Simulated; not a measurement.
**YRhS3: what a guessed cell relaxes into**

Aim: relax a trial structure of YRhS3 and see where it ends.

Program: an electronic-structure code. Level of theory: DFT PBE, scalar-relativistic, plane waves, PAW. These are calculated values, not measurements.

### Step 1. The structure to begin with

Symmetry: Pm-3m, No. 221, cubic system. The conventional cell has a = 4.492 Å, b = 4.492 Å, c = 4.492 Å, α = 90.00°, β = 90.00°, γ = 90.00°. Around Y (site symmetry m-3m) lie 12 S at 3.18 Å. Around Rh (site symmetry m-3m) lie 6 S at 2.25 Å. S (site symmetry 4/mmm) has 2 Rh at 2.25 Å and 4 Y at 3.18 Å as nearest neighbours.

Structure file:

```cif
data_structure
_symmetry_space_group_name_H-M 'Pm-3m'
_symmetry_Int_Tables_number 221
_cell_length_a 4.4925
_cell_length_b 4.4925
_cell_length_c 4.4925
_cell_angle_alpha 90.000
_cell_angle_beta 90.000
_cell_angle_gamma 90.000
_cell_volume 90.67
loop_
_atom_site_label
_atom_site_type_symbol
_atom_site_symmetry_multiplicity
_atom_site_Wyckoff_symbol
_atom_site_fract_x
_atom_site_fract_y
_atom_site_fract_z
_atom_site_occupancy
Y1 Y 1 a 0.00000 0.00000 0.00000 1
Rh1 Rh 1 b 0.50000 0.50000 0.50000 1
S1 S 3 c 0.50000 0.00000 0.50000 1
```

A structure generator made this guess: species swapped into a database cell of RbMnF3 (Pm-3m, No. 221), with Y on the Rb sites, Rh on the Mn sites and S on the F sites. The dimensions are guesses.

### Step 2. The guess as it stands, on a coarse mesh

input.yaml

```yaml
crystal:
  lattice:
    - [4.49247029, 0.0, 0.0]
    - [0.0, 4.49247029, 0.0]
    - [0.0, 0.0, 4.49247029]
  atoms:
    - { symbol: "Y", position: [0.0, 0.0, 0.0] }
    - { symbol: Rh, position: [0.5, 0.5, 0.5], spin: 1.0 }
    - { symbol: S, position: [0.5, 0.0, 0.5] }
    - { symbol: S, position: [0.5, 0.5, 0.0] }
    - { symbol: S, position: [0.0, 0.5, 0.5] }
basis:
  ecutwfc: 420
kpoints:
  mp_grid: { grid: [4, 4, 4] }
hamiltonian:
  xc: pbe
scf:
  occupations: { method: gaussian, width: 0.1 }
  lower_state_search: "off"
output:
  forces: true
  stress: true
  eigenvalues: true
  populations: true
magnetization:
  spin_polarized: true
```

The run is started by

```console
dft run input.yaml --threads 1 --pin off --max-ram 2048MiB --backend cpu --events-out ev --progress --plain --runs-dir out
```

The log of the run, shortened:

```text
Warning: RAYON_NUM_THREADS=1 ignored (pool sized by the plan → 1); use --threads N
[...]
Pseudopotentials: kind: paw
Pseudopotential: Y, paw, valence charge 11, recommended cutoff 420 eV (normal), Y.paw
Pseudopotential: Rh, paw, valence charge 17, recommended cutoff 420 eV (normal), Rh.paw
Pseudopotential: S, paw, valence charge 6, recommended cutoff 420 eV (normal), S.paw
Functional definition: PBE
[...]
Crystal: 5 atoms, lattice volume = 90.668 Å³
Basis set: ecut = 420 eV, 1791 PW (Γ), exchange–correlation on 64×64×64 points (8 copies of the dense FFT grid, shifted against one another)
Bands: 29, of which v1, the nominal top of the filled ones, is band 23 counted from 1 (22 counted from 0)
Symmetry: 48 space group operations
Space group: Pm-3m (ITA 221), of the structure as read, at distance tolerance 4.5e-5 Å
Magnetic group: BNS 221.92 (UNI 1594), of the structure as read, at distance tolerance 4.5e-5 Å
k-points: 10 of 64
[...]
Starting moments: Σ|m| = 1 μB on 1 of 5 sites
[...]
SCF iter   1: F=—  HF=-12965.238000 eV  |F-HF|=—  |Δ(HF+E_count)|=         —  Δρ=8.88e-2 (↑8.88e-2 ↓7.13e-2)  dr2=4.03e1  dr2_m=9.64e-2  M=0.920 μB ∫|m|=0.966 μB  β_m=0.30  ethr=3.10e-3  ⟨swp⟩=5.4  Hψ=2238  notcnv=0
[...]
spin=Collinear: Kerker preconditioning applied to the charge; magnetization (m = ρ↑ − ρ↓) channel mixes plain (no charge-response kernel on spin).
[...]
SCF converged after 18 iterations
Magnetization: 0.4445 μB (23.2222 up, 22.7778 down)
Absolute magnetization: 0.4471 μB (∫|ρ↑−ρ↓|, with the PAW one-centre terms)
Spin contamination: 0.0051 ħ² per cell (⟨S²⟩ above its minimum at these occupations)
Per-site moments (μB) at R_I (Å): [(0.0030173042898630495, 1.3103706851144645), (0.22573723371763865, 0.9265719973125), (0.0381293641638356, 0.9265719973125), (0.03812936416383531, 0.9265719973125), (0.03812936416383541, 0.9265719973125)]
Free energy (F): -12960.615336 eV
[...]
E sigma→0 (E₀):  -12960.600207 eV
Entropy (-TS):   -0.030259 eV (-6.052 meV/atom)
Fermi energy:    11.489034 eV
[...]
--- Forces (eV/Å), atoms counted from 1 ---
  atom   1  Y     -0.00000000    -0.00000000    -0.00000000
  atom   2  Rh     0.00000000    -0.00000000     0.00000000
  atom   3  S     -0.00000000    -0.00000000    -0.00000000
  atom   4  S      0.00000000    -0.00000000     0.00000000
  atom   5  S      0.00000000    -0.00000000     0.00000000
[...]
--- Stress (GPa, compression-positive) ---
       11.859992      -0.000000       0.000000
        0.000000      11.859992       0.000000
        0.000000       0.000000      11.859992
  P = ⅓ Tr σ = 11.8600 GPa (118.600 kbar)
--- Band table (eV; the first three rows and the last of 20) ---
[...]
--- Löwdin populations: 5 sites ---
  site symbol       q [e]    m [muB]
     0      Y     10.1580     0.0051
     1     Rh     16.6473     0.2402
     2      S      6.3043     0.0627
     3      S      6.3043     0.0627
     4      S      6.3043     0.0627
  spilling = 0.006127 (of n_electrons = 46.000000)
```

Wall time 14 s (1 thread of Intel Xeon Platinum 8259CL at 2.50GHz (Skylake/Cascade Lake), shared host); peak memory 0.43 GiB.

By site:

```tsv
atom	moment in the atom's sphere (μB)	Löwdin electrons
Y1	0.00	10.16
Rh2	0.23	16.65
S3	0.04	6.30
S4	0.04	6.30
S5	0.04	6.30
```

The Löwdin counts miss 0.28 of the 46 electrons, which the atomic orbitals do not span, so they are no charges.

The probe gives pressure 11.9 GPa, largest force 0.00 eV/Å, gap on this mesh none (metal). A cheap, loose relaxation comes first.

### Step 3. Coarse relaxation

input.yaml, as its differences from that of step 2:

```diff
@@ -27 +27,6 @@
   spin_polarized: true
+relax:
+  adjacent_minimum: "off"
+  f_tol: 0.04
+  max_steps: 70
+  cell: { stress_tol: 0.4 }
```

The run is started by

```console
dft run input.yaml --threads 1 --pin off --max-ram 2048MiB --backend cpu --events-out ev --progress --plain --runs-dir out
```

The log of the run, shortened:

```text
Warning: RAYON_NUM_THREADS=1 ignored (pool sized by the plan → 1); use --threads N
[...]
[... 5 set-up lines as earlier in the session ...]
[...]
Crystal: 5 atoms, lattice volume = 90.668 Å³
Basis set: ecut = 420 eV, 1791 PW (Γ), exchange–correlation on 64×64×64 points (8 copies of the dense FFT grid, shifted against one another)
Bands: 29, of which v1, the nominal top of the filled ones, is band 23 counted from 1 (22 counted from 0)
[... 2 set-up lines as earlier in the session ...]
Magnetic group: BNS 221.92 (UNI 1594), of the structure as read, at distance tolerance 4.5e-5 Å
[...]
--- Relaxed structure (2 steps of the walk, 2 accepted, 1 SCFs on fresh bases) ---
  F+E_penalty+E_count = -12960.92801961 eV   max|allowed force component| = 1.650e-29 eV/Å   (the final SCF, on the basis selected at the relaxed cell)
  cell:  # Å, volume = 99.6930 Å³
    - [4.63683339112861, 1.0351873451081393e-33, -5.135813185032629e-34]
    - [1.0351873451081393e-33, 4.63683339112861, 0.0]
    - [-5.135813185032629e-34, 0.0, 4.63683339112861]
  atoms:
    - { symbol: Y, position: [1.1432047077672779e-35, 8.261440270974469e-37, -5.1354898981733194e-36] }
    - { symbol: Rh, position: [0.5, 0.5, 0.5] }
    - { symbol: S, position: [0.5, -2.9026682033153608e-37, 0.5] }
    - { symbol: S, position: [0.5, 0.5, 1.5629751864005764e-36] }
    - { symbol: S, position: [-2.8580117694181874e-36, 0.5, 0.5] }
--- Löwdin populations: 5 sites ---
  site symbol       q [e]    m [muB]
     0      Y     10.0531     0.0056
     1     Rh     16.6154     0.4556
     2      S      6.3570     0.1191
     3      S      6.3570     0.1191
     4      S      6.3570     0.1191
  spilling = 0.005665 (of n_electrons = 46.000000)
```

Run time: 15 s. Hardware: 1 thread of Intel Xeon Platinum 8259CL at 2.50GHz (Skylake/Cascade Lake), shared host; peak memory 0.45 GiB.

Step by step:

| step | energy from step 1 (eV/cell) | largest force component (eV/Å) | pressure (GPa) | volume (Å³) |
| --- | --- | --- | --- | --- |
| 1 | 0.0000 | 0.0000 | 11.86 | 90.67 |
| 2 | -0.3111 | 0.0000 | 0.20 | 99.69 |
| 3 | -0.3127 | 0.0000 | 0.20 | 99.69 |

Step 1 is the start. Step 3 repeats the geometry before it on a plane-wave basis chosen anew for that cell, so its energy need not be comparable with the rows above.

|  | before | after | change |
| --- | --- | --- | --- |
| a (Å) | 4.492 | 4.637 | +3.2 % |
| b (Å) | 4.492 | 4.637 | +3.2 % |
| c (Å) | 4.492 | 4.637 | +3.2 % |
| volume (Å³/atom) | 18.13 | 19.94 | +10.0 % |
| shortest distance (Å) | 2.246 | 2.318 | +3.2 % |
| space group (0.01 Å) | Pm-3m | Pm-3m | same |

Forces and stress were held to the start's 48 operations: a distortion of lower symmetry was not tested.

Site by site:

```tsv
atom	moment in the atom's sphere (μB)	Löwdin electrons
Y1	0.01	10.05
Rh2	0.43	16.62
S3	0.07	6.36
S4	0.07	6.36
S5	0.07	6.36
```

The Löwdin counts miss 0.26 of the 46 electrons, which the atomic orbitals do not span, so they are no charges.

### Step 4. Relaxation on the finer mesh

The end of the coarse run is made exact in the group found at a tolerance of 0.06 Å and reduced to its primitive cell.

input.yaml

```yaml
crystal:
  lattice:
    - [4.6368333911, 0.0, 0.0]
    - [0.0, 4.6368333911, 0.0]
    - [0.0, 0.0, 4.6368333911]
  atoms:
    - { symbol: "Y", position: [0.0, 0.0, 0.0] }
    - { symbol: Rh, position: [0.5, 0.5, 0.5], spin: 0.47 }
    - { symbol: S, position: [0.5, 0.0, 0.5] }
    - { symbol: S, position: [0.5, 0.5, 0.0] }
    - { symbol: S, position: [0.0, 0.5, 0.5] }
basis:
  ecutwfc: 420
kpoints:
  mp_grid: { grid: [8, 8, 8] }
hamiltonian:
  xc: pbe
scf:
  occupations: { method: gaussian, width: 0.1 }
output:
  forces: true
  stress: true
  eigenvalues: true
  populations: true
  write_density: true
  write_potential: true
  elf: true
  volumetric_format: npy
magnetization:
  spin_polarized: true
relax:
  adjacent_minimum: "off"
  f_tol: 0.01
  max_steps: 80
  cell: { stress_tol: 0.05 }
```

The run is started by

```console
dft run input.yaml --threads 1 --pin off --max-ram 2048MiB --backend cpu --events-out ev --progress --plain --runs-dir out
```

The log of the run, shortened:

```text
Warning: RAYON_NUM_THREADS=1 ignored (pool sized by the plan → 1); use --threads N
[...]
[... 5 set-up lines as earlier in the session ...]
[...]
Crystal: 5 atoms, lattice volume = 99.693 Å³
Basis set: ecut = 420 eV, 1935 PW (Γ), exchange–correlation on 64×64×64 points (8 copies of the dense FFT grid, shifted against one another)
Bands: 29, of which v1, the nominal top of the filled ones, is band 23 counted from 1 (22 counted from 0)
[... 1 set-up line as earlier in the session ...]
Space group: Pm-3m (ITA 221), of the structure as read, at distance tolerance 4.6e-5 Å
Magnetic group: BNS 221.92 (UNI 1594), of the structure as read, at distance tolerance 4.6e-5 Å
k-points: 35 of 512
[...]
Starting moments: Σ|m| = 0.47 μB on 1 of 5 sites
[...]
WARN: the starting moments were not kept: the SCF closed with an absolute magnetisation of 3.6e-5 μB, where they sum to 0.47 μB in size (1 site). That is at most 0.1 of that sum. Measured as dr2_m measures the in/out step, that magnetisation stands 2.4e-10 eV from none, at or under the [...]
        0.000000      -0.000000       0.001382
  P = ⅓ Tr σ = 0.0014 GPa (0.014 kbar)
--- Band table (eV; the first three rows and the last of 70) ---
[...]
--- Relaxed structure (2 steps of the walk, 2 accepted, 1 SCFs on fresh bases) ---
  F+E_penalty+E_count = -12960.97654120 eV   max|allowed force component| = 3.647e-29 eV/Å   (the final SCF, on the basis selected at the relaxed cell)
  cell:  # Å, volume = 99.4935 Å³
    - [4.633738283868608, 3.1346516021927665e-38, 1.6049416203226965e-35]
    - [3.1346516021927665e-38, 4.633738283868608, 0.0]
    - [1.6049416203226965e-35, 0.0, 4.633738283868608]
  atoms:
    - { symbol: Y, position: [-5.6786757766538384e-37, -5.611072493598436e-38, -5.408262644432226e-38] }
    - { symbol: Rh, position: [0.5, 0.5, 0.5] }
    - { symbol: S, position: [0.5, 5.205452795266018e-38, 0.5] }
    - { symbol: S, position: [0.5, 0.5, 2.704131322216101e-38] }
    - { symbol: S, position: [-5.678675776653839e-37, 0.5, 0.5] }
--- Löwdin populations: 5 sites ---
  site symbol       q [e]    m [muB]
     0      Y     10.0556    -0.0000
     1     Rh     16.6395     0.0000
     2      S      6.3498     0.0000
     3      S      6.3498     0.0000
     4      S      6.3498     0.0000
  spilling = 0.005556 (of n_electrons = 46.000000)
```

It took 46 s on 1 thread of Intel Xeon Platinum 8259CL at 2.50GHz (Skylake/Cascade Lake), shared host; peak memory 0.56 GiB.

The steps of the relaxation:

| step | E - E(step 1) (eV/cell) | largest force component (eV/Å) | pressure (GPa) | volume (Å³) |
| --- | --- | --- | --- | --- |
| 1 | 0.0000 | 0.0000 | -0.20 | 99.69 |
| 2 | -0.0002 | 0.0000 | 0.00 | 99.49 |
| 3 | -0.0001 | 0.0000 | 0.00 | 99.49 |

Step 1 is the start. Step 3 repeats the geometry before it on a plane-wave basis chosen anew for that cell, so its energy need not be comparable with the rows above.

|  | before | after | change |
| --- | --- | --- | --- |
| a (Å) | 4.637 | 4.634 | -0.1 % |
| b (Å) | 4.637 | 4.634 | -0.1 % |
| c (Å) | 4.637 | 4.634 | -0.1 % |
| volume (Å³/atom) | 19.94 | 19.90 | -0.2 % |
| shortest distance (Å) | 2.318 | 2.317 | -0.1 % |
| space group (0.01 Å) | Pm-3m | Pm-3m | same |

Forces and stress were held to the start's 48 operations: a distortion of lower symmetry was not tested.

Per atom:

```tsv
atom	Löwdin electrons
Y1	10.06
Rh2	16.64
S3	6.35
S4	6.35
S5	6.35
```

The Löwdin counts miss 0.26 of the 46 electrons, which the atomic orbitals do not span, so they are no charges.

Density in a lattice plane of the grid's cell (edges 4.63 and 4.63 Å, at 0.500 of the third edge), which holds Rh and S.

Ten even steps from '0' (-0.02 e/Å³) to '9' (15.19 e/Å³):
```
000000000000000000000000
000000000000000000000000
000000000000000000000000
000000000000000000000000
000000000000000000000000
000000000000000000000000
000000000011211000000000
000000000134443100000000
000000001257875210000000
000000001358985310000000
000000001257875210000000
000000000134443100000000
000000000011211000000000
000000000000000000000000
000000000000000000000000
000000000000000000000000
000000000000000000000000
000000000000000000000000
000000000000000000000000
000000000000000000000000
```
Columns run along the first of these edges and rows up along the second, over one cell in 24 and 20 even steps from the bottom left corner. Atoms in the plane (fractional): Rh at (0.50, 0.50), S at (0.50, 0.00), S at (1.00, 0.50).

ELF in the same plane.

Ten even steps from '0' (0.01) to '9' (0.87):
```
000136899961016999863100
110113689986568998631101
321111368898889886311112
654211135677877653111245
887521112333333321112578
999853112222222221135899
999975222455555422257999
678986323677777632368987
125897324688888642379852
003897323688888632379830
125897324688888642379852
678986323677777632368987
999975222455555422257999
999853112222222221135899
887521112333333321112578
654211135677877653111245
321111368898889886311112
110113689986568998631101
000136899961016999863100
000136899940004999863100
```
Columns run along the first of these edges and rows up along the second, over one cell in 24 and 20 even steps from the bottom left corner. Atoms in the plane (fractional): Rh at (0.50, 0.50), S at (0.50, 0.00), S at (1.00, 0.50).

Both are smooth fields of the valence electrons: close to the nuclei they are not physical.

Outside the cores ELF peaks at 0.89 beside S, off the lines to its neighbours, 0.8 Å from S; 0.89 in the shell around S, 0.8 Å from S.

### Step 5. What came out

| quantity | value |
| --- | --- |
| symmetry at the end (tolerance 0.05 Å) | space group Pm-3m (No. 221) |
| conventional cell | a = 4.634 Å, b = 4.634 Å, c = 4.634 Å, α = 90.00°, β = 90.00°, γ = 90.00° |
| volume | 19.90 Å³/atom |
| energy over the elements | -0.65 eV/atom |
| gap on the mesh | none (metal) |

In words: The space group Pm-3m (No. 221) is kept, and the volume per atom grows by 9.7 % from the first guess. It lies below the elements, which doesn't yet make it stable: competing phases were not computed in this session. No finished test with a distortion of lower symmetry is shown, so the end may be a saddle point. Other magnetic orders were not searched.
